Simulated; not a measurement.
# C₂H₇CdNO: single points with varied inputs

Aim: run C₂H₇CdNO under a spread of inputs, and see what each costs and gives.

Computed with an electronic-structure code, Gaussian basis. Level: the settings change from run to run.

### 1 The molecule

The structure was relaxed beforehand with PBE0-D4 in a triple-zeta def2 set. Cd takes a core potential in def2 sets; no spin-orbit term is included.

SMILES `C[N](C)[Cd][OH]`, 12 atoms, charge 0, spin multiplicity 1.

Atoms are counted from 1 here; the program's logs count them from 0.

Bond lengths: C1–N2 1.441 Å, C1–H6 1.101 Å, C1–H7 1.104 Å, C1–H8 1.093 Å, N2–C3 1.441 Å, N2–Cd4 1.998 Å, C3–H9 1.104 Å, C3–H10 1.093 Å, C3–H11 1.101 Å, Cd4–O5 1.963 Å, O5–H12 0.959 Å. Angles: N2–C1–H6 109.9°, N2–C1–H7 114.0°, N2–C1–H8 111.3°, H6–C1–H7 106.6°, H6–C1–H8 107.0°, H7–C1–H8 107.7°, C1–N2–C3 111.5°, C1–N2–Cd4 119.3°, C3–N2–Cd4 119.3°, N2–C3–H9 114.0°, N2–C3–H10 111.3°, N2–C3–H11 109.9°, H9–C3–H10 107.7°, H9–C3–H11 106.6°, H10–C3–H11 107.0°, N2–Cd4–O5 171.5°, Cd4–O5–H12 112.6°.

### 2 SPW92/def2-SVP

Set apart from the defaults: charge +1, multiplicity 2, restricted open-shell orbitals, coordinates scaled by 0.96.

File in.yaml:

```yaml
crystal:
  periodic: [false, false, false]
  atoms:
    - {symbol: C, position_ang: [0.374210, 1.148438, 0.872990]}
    - {symbol: N, position_ang: [-0.313255, 0.120749, 0.253067]}
    - {symbol: C, position_ang: [-0.343843, -1.016376, 1.039883]}
    - {symbol: Cd, position_ang: [-0.214864, -0.058675, -1.654331]}
    - {symbol: O, position_ang: [-0.382864, -0.147052, -3.529653]}
    - {symbol: H, position_ang: [-0.083540, 1.382780, 1.796595]}
    - {symbol: H, position_ang: [1.387331, 0.921817, 1.086847]}
    - {symbol: H, position_ang: [0.358589, 2.022282, 0.291967]}
    - {symbol: H, position_ang: [0.614039, -1.409555, 1.266552]}
    - {symbol: H, position_ang: [-0.902482, -1.779589, 0.585064]}
    - {symbol: H, position_ang: [-0.808284, -0.802295, 1.965060]}
    - {symbol: H, position_ang: [0.388883, -0.435419, -3.941593]}
basis:
  gaussian: {orbitals: def2-SVP}
total_charge: 1
magnetization: {spin_polarized: false, initial_magnetization: 1}
hamiltonian: {xc: {name: SPW92}}
output: {forces: true}
```

Run with:

```
$ dft run in.yaml --threads 4 --pin off --events-out ev --progress --plain --max-ram 11315MiB
```

The program printed (excerpt; [...] marks lines left out):

```text
Functional definition: SPW92
  name "SPW92"
  cite "Dirac, Proc. Camb. Phil. Soc. 26, 376 (1930) doi:10.1017/S0305004100016108"
  cite "Slater, Phys. Rev. 81, 385 (1951) doi:10.1103/PhysRev.81.385"
  cite "Perdew & Wang, Phys. Rev. B 45, 13244 (1992) doi:10.1103/PhysRevB.45.13244"
[...]
1345 factors; their error is unknown
[...]
mean field -10220.50845901 eV, -375.5967581593 hartree, gradient 2.9e-6 eV, S^2 0.750000; 6 other end points of the search recorded, 0 dependent functions left out
[...]
reference -10220.50850454 eV, -375.5967598323 hartree; 27, 26 occupied and 95, 96 virtual orbitals, 1345 factors
Total energy: -10220.50850454 eV, -375.5967598323 hartree
Atom 0 at     0.374210     1.148438     0.872990 Å, force    -1.069833     0.369771    -0.867481 eV/Å
Atom 1 at    -0.313255     0.120749     0.253067 Å, force     1.088041    -0.269993     1.176708 eV/Å
Atom 2 at    -0.343843    -1.016376     1.039883 Å, force    -1.116877     0.222863    -0.857928 eV/Å
Atom 3 at    -0.214864    -0.058675    -1.654331 Å, force    -0.616676     0.049720    -1.989078 eV/Å
Atom 4 at    -0.382864    -0.147052    -3.529653 Å, force    -2.558034     0.957712     1.358899 eV/Å
Atom 5 at    -0.083540     1.382780     1.796595 Å, force    -0.822052     0.423368     2.123887 eV/Å
Atom 6 at     1.387331     0.921817     1.086847 Å, force     2.077850    -0.693747     0.493980 eV/Å
Atom 7 at     0.358589     2.022282     0.291967 Å, force     0.083552     1.994337    -1.243418 eV/Å
Atom 8 at     0.614039    -1.409555     1.266552 Å, force     2.103171    -0.617428     0.488318 eV/Å
Atom 9 at    -0.902482    -1.779589     0.585064 Å, force    -1.175554    -1.801220    -0.950710 eV/Å
Atom 10 at    -0.808284    -0.802295     1.965060 Å, force    -0.814434     0.446972     2.122167 eV/Å
Atom 11 at     0.388883    -0.435419    -3.941593 Å, force     2.820846    -1.082356    -1.855344 eV/Å
Dipole moment:     0.450353    -0.056001     1.217506 e Å
```

Run time: 4.5 s. Hardware: 4 threads of Arm Neoverse V2, shared host.

Largest force 3.546 eV/Å.

### 3 LC-wPBE/def2-SVP

This run has coordinates scaled by 1.12, finite nuclei.

File in.yaml:

```yaml
crystal:
  periodic: [false, false, false]
  atoms:
    - {symbol: C, position_ang: [0.436578, 1.339844, 1.018489]}
    - {symbol: N, position_ang: [-0.365464, 0.140874, 0.295245]}
    - {symbol: C, position_ang: [-0.401150, -1.185772, 1.213197]}
    - {symbol: Cd, position_ang: [-0.250674, -0.068454, -1.930053]}
    - {symbol: O, position_ang: [-0.446675, -0.171561, -4.117929]}
    - {symbol: H, position_ang: [-0.097464, 1.613244, 2.096027]}
    - {symbol: H, position_ang: [1.618553, 1.075453, 1.267989]}
    - {symbol: H, position_ang: [0.418353, 2.359329, 0.340629]}
    - {symbol: H, position_ang: [0.716379, -1.644481, 1.477644]}
    - {symbol: H, position_ang: [-1.052896, -2.076188, 0.682574]}
    - {symbol: H, position_ang: [-0.942999, -0.936011, 2.292570]}
    - {symbol: H, position_ang: [0.453697, -0.507989, -4.598525]}
basis:
  gaussian: {orbitals: def2-SVP, nuclear_model: gaussian}
hamiltonian: {xc: {name: LC-wPBE}}
```

Launched as before.

The program printed (excerpt; [...] marks lines left out):

```text
Functional definition: LC-wPBE
  name "LC-wPBE"
  cite "Vydrov & Scuseria, J. Chem. Phys. 125, 234109 (2006) doi:10.1063/1.2409292"
  cite "Heyd & Scuseria, J. Chem. Phys. 120, 7274 (2004) doi:10.1063/1.1668634"
  cite "Ernzerhof & Perdew, J. Chem. Phys. 109, 3313 (1998) doi:10.1063/1.476928"
  cite "Perdew, Burke & Ernzerhof, Phys. Rev. Lett. 77, 3865 (1996) doi:10.1103/PhysRevLett.77.3865"
  parent pbe
[...]
1345 factors; their error is unknown
395 factors; integrals over basis functions are off by at most 4.5e-5 eV
[...]
mean field -10278.21021218 eV, -377.7172584765 hartree, gradient 7.7e-5 eV, S^2 0.000000; 0 other end points of the search recorded, 0 dependent functions left out
reference -10278.21021219 eV, -377.7172584768 hartree; 27, 27 occupied and 95, 95 virtual orbitals, 1345 factors
Total energy: -10278.21021219 eV, -377.7172584768 hartree
```

Run time: 1.2 s. Hardware: 4 threads of Arm Neoverse V2, shared host.

### 4 PBEsol/def2-mTZVPP

Set apart from the defaults: charge +1, multiplicity 2, restricted open-shell orbitals, D3(BJ) with three-body dispersion, the search for lower states set to full.

File in.yaml:

```yaml
crystal:
  periodic: [false, false, false]
  atoms:
    - {symbol: C, position_ang: [0.389802, 1.196289, 0.909365]}
    - {symbol: N, position_ang: [-0.326307, 0.125780, 0.263611]}
    - {symbol: C, position_ang: [-0.358169, -1.058725, 1.083211]}
    - {symbol: Cd, position_ang: [-0.223816, -0.061120, -1.723262]}
    - {symbol: O, position_ang: [-0.398817, -0.153180, -3.676722]}
    - {symbol: H, position_ang: [-0.087021, 1.440396, 1.871453]}
    - {symbol: H, position_ang: [1.445137, 0.960226, 1.132133]}
    - {symbol: H, position_ang: [0.373530, 2.106544, 0.304133]}
    - {symbol: H, position_ang: [0.639624, -1.468287, 1.319325]}
    - {symbol: H, position_ang: [-0.940086, -1.853739, 0.609441]}
    - {symbol: H, position_ang: [-0.841963, -0.835724, 2.046938]}
    - {symbol: H, position_ang: [0.405086, -0.453561, -4.105826]}
basis:
  gaussian: {orbitals: def2-mTZVPP}
total_charge: 1
magnetization: {spin_polarized: false, initial_magnetization: 1}
hamiltonian: {xc: {name: PBEsol}, dispersion: d3bjatm}
scf: {lower_state_search: full}
output: {forces: true}
```

Same command.

The program printed (excerpt; [...] marks lines left out):

```text
Functional definition: PBEsol
  name "PBEsol"
  cite "Perdew et al., Phys. Rev. Lett. 100, 136406 (2008) doi:10.1103/PhysRevLett.100.136406"
  cite "Perdew, Burke & Ernzerhof, Phys. Rev. Lett. 77, 3865 (1996) doi:10.1103/PhysRevLett.77.3865"
  parent pbesol
[...]
1448 factors; their error is unknown
[...]
mean field -10249.69587715 eV, -376.6693759919 hartree, gradient 2.9e-6 eV, S^2 0.750000; 12 other end points of the search recorded, 0 dependent functions left out
[...]
reference -10249.69592146 eV, -376.6693776202 hartree; 27, 26 occupied and 127, 128 virtual orbitals, 1448 factors
Total energy: -10249.79268814 eV, -376.6729337302 hartree
Atom 0 at     0.389802     1.196289     0.909365 Å, force    -0.733601     0.621900    -0.380093 eV/Å
Atom 1 at    -0.326307     0.125780     0.263611 Å, force     1.622354    -0.397785     1.812404 eV/Å
Atom 2 at    -0.358169    -1.058725     1.083211 Å, force    -0.973846    -0.109663    -0.325670 eV/Å
Atom 3 at    -0.223816    -0.061120    -1.723262 Å, force    -0.485920     0.015364    -1.864531 eV/Å
Atom 4 at    -0.398817    -0.153180    -3.676722 Å, force    -0.578069     0.274009     1.018827 eV/Å
Atom 5 at    -0.087021     1.440396     1.871453 Å, force    -0.064668    -0.085245     0.332284 eV/Å
Atom 6 at     1.445137     0.960226     1.132133 Å, force     0.173251    -0.372194     0.015618 eV/Å
Atom 7 at     0.373530     2.106544     0.304133 Å, force     0.016074     0.214730    -0.220814 eV/Å
Atom 8 at     0.639624    -1.468287     1.319325 Å, force     0.361028     0.193869    -0.027620 eV/Å
Atom 9 at    -0.940086    -1.853739     0.609441 Å, force    -0.124946    -0.210027    -0.187913 eV/Å
Atom 10 at    -0.841963    -0.835724     2.046938 Å, force     0.013823     0.152169     0.313935 eV/Å
Atom 11 at     0.405086    -0.453561    -4.105826 Å, force     0.774521    -0.297129    -0.486425 eV/Å
Dipole moment:     0.426407    -0.040124     1.321041 e Å
```

Wall time 16 s (4 threads of Arm Neoverse V2, shared host).

Largest force 2.465 eV/Å.

### 5 rPW86-PBE/STO-3G

This run has multiplicity 3, the search for lower states set to light.

Edit in.yaml of step 4 so:

```diff
@@ -16,7 +16,5 @@
 basis:
-  gaussian: {orbitals: def2-mTZVPP}
-total_charge: 1
-magnetization: {spin_polarized: false, initial_magnetization: 1}
-hamiltonian: {xc: {name: PBEsol}, dispersion: d3bjatm}
-scf: {lower_state_search: full}
-output: {forces: true}
+  gaussian: {orbitals: STO-3G}
+magnetization: {spin_polarized: true, initial_magnetization: 2}
+hamiltonian: {xc: {name: rPW86-PBE}}
+scf: {lower_state_search: light}
```

The command is unchanged.

The program printed (excerpt; [...] marks lines left out):

```text
Functional definition: rPW86-PBE
  name "rPW86-PBE"
  cite "Murray, Lee & Langreth, J. Chem. Theory Comput. 5, 2754 (2009) doi:10.1021/ct900365q"
  cite "Perdew, Burke & Ernzerhof, Phys. Rev. Lett. 77, 3865 (1996) doi:10.1103/PhysRevLett.77.3865"
  parent pbe
[...]
741 factors; integrals over basis functions are off by at most 6.1e-4 eV
[...]
mean field -152997.69698610 eV, -5622.5616586754 hartree, gradient 1.9e-5 eV, S^2 2.003018; 8 other end points of the search recorded, 0 dependent functions left out
reference -152997.69706903 eV, -5622.5616617232 hartree; 42, 40 occupied and 12, 14 virtual orbitals, 741 factors
Total energy: -152997.69706903 eV, -5622.5616617232 hartree
```

It took 9 s on 4 threads of Arm Neoverse V2, shared host.

⟨S²⟩ 2.003.

### 6 BHLYP/def2-SVP

This run has charge +1, multiplicity 2, finite nuclei.

Edit in.yaml of step 5 so:

```diff
@@ -16,5 +16,5 @@
 basis:
-  gaussian: {orbitals: STO-3G}
-magnetization: {spin_polarized: true, initial_magnetization: 2}
-hamiltonian: {xc: {name: rPW86-PBE}}
-scf: {lower_state_search: light}
+  gaussian: {orbitals: def2-SVP, nuclear_model: gaussian}
+total_charge: 1
+magnetization: {spin_polarized: true, initial_magnetization: 1}
+hamiltonian: {xc: {name: BHLYP}}
```

Launched as before.

The program printed:

```text
Functional definition: BHLYP
  name "BHLYP"
  cite "Becke, J. Chem. Phys. 98, 1372 (1993) doi:10.1063/1.464304"
  cite "Becke, Phys. Rev. A 38, 3098 (1988) doi:10.1103/PhysRevA.38.3098"
  cite "Lee, Yang & Parr, Phys. Rev. B 37, 785 (1988) doi:10.1103/PhysRevB.37.785"
  parameter a = 0.5
  exchange = (1 - a)*b88_x + a*exact_x
  correlation = lyp_c
1257 factors; integrals over basis functions are off by at most 1.4e-3 eV
mean field evaluation 1: about -10256.3815 eV, gradient 5.8e1 eV
mean field evaluation 2: about -10214.2864 eV, gradient 1.1e2 eV
mean field evaluation 4: about -10270.3633 eV, gradient 6.5e0 eV
mean field evaluation 8: about -10270.7823 eV, gradient 7.7e-1 eV
mean field evaluation 16: about -10270.7918 eV, gradient 4.2e-3 eV
mean field -10270.79176783 eV, -377.4446356751 hartree, gradient 3.4e-5 eV, S^2 0.757249; 0 other end points of the search recorded, 0 dependent functions left out
reference -10270.79195919 eV, -377.4446427073 hartree; 27, 26 occupied and 95, 96 virtual orbitals, 1257 factors
Total energy: -10270.79195919 eV, -377.4446427073 hartree
```

Wall time 3.2 s (4 threads of Arm Neoverse V2, shared host).

⟨S²⟩ 0.757.

(Continued in part 2 of 2.)
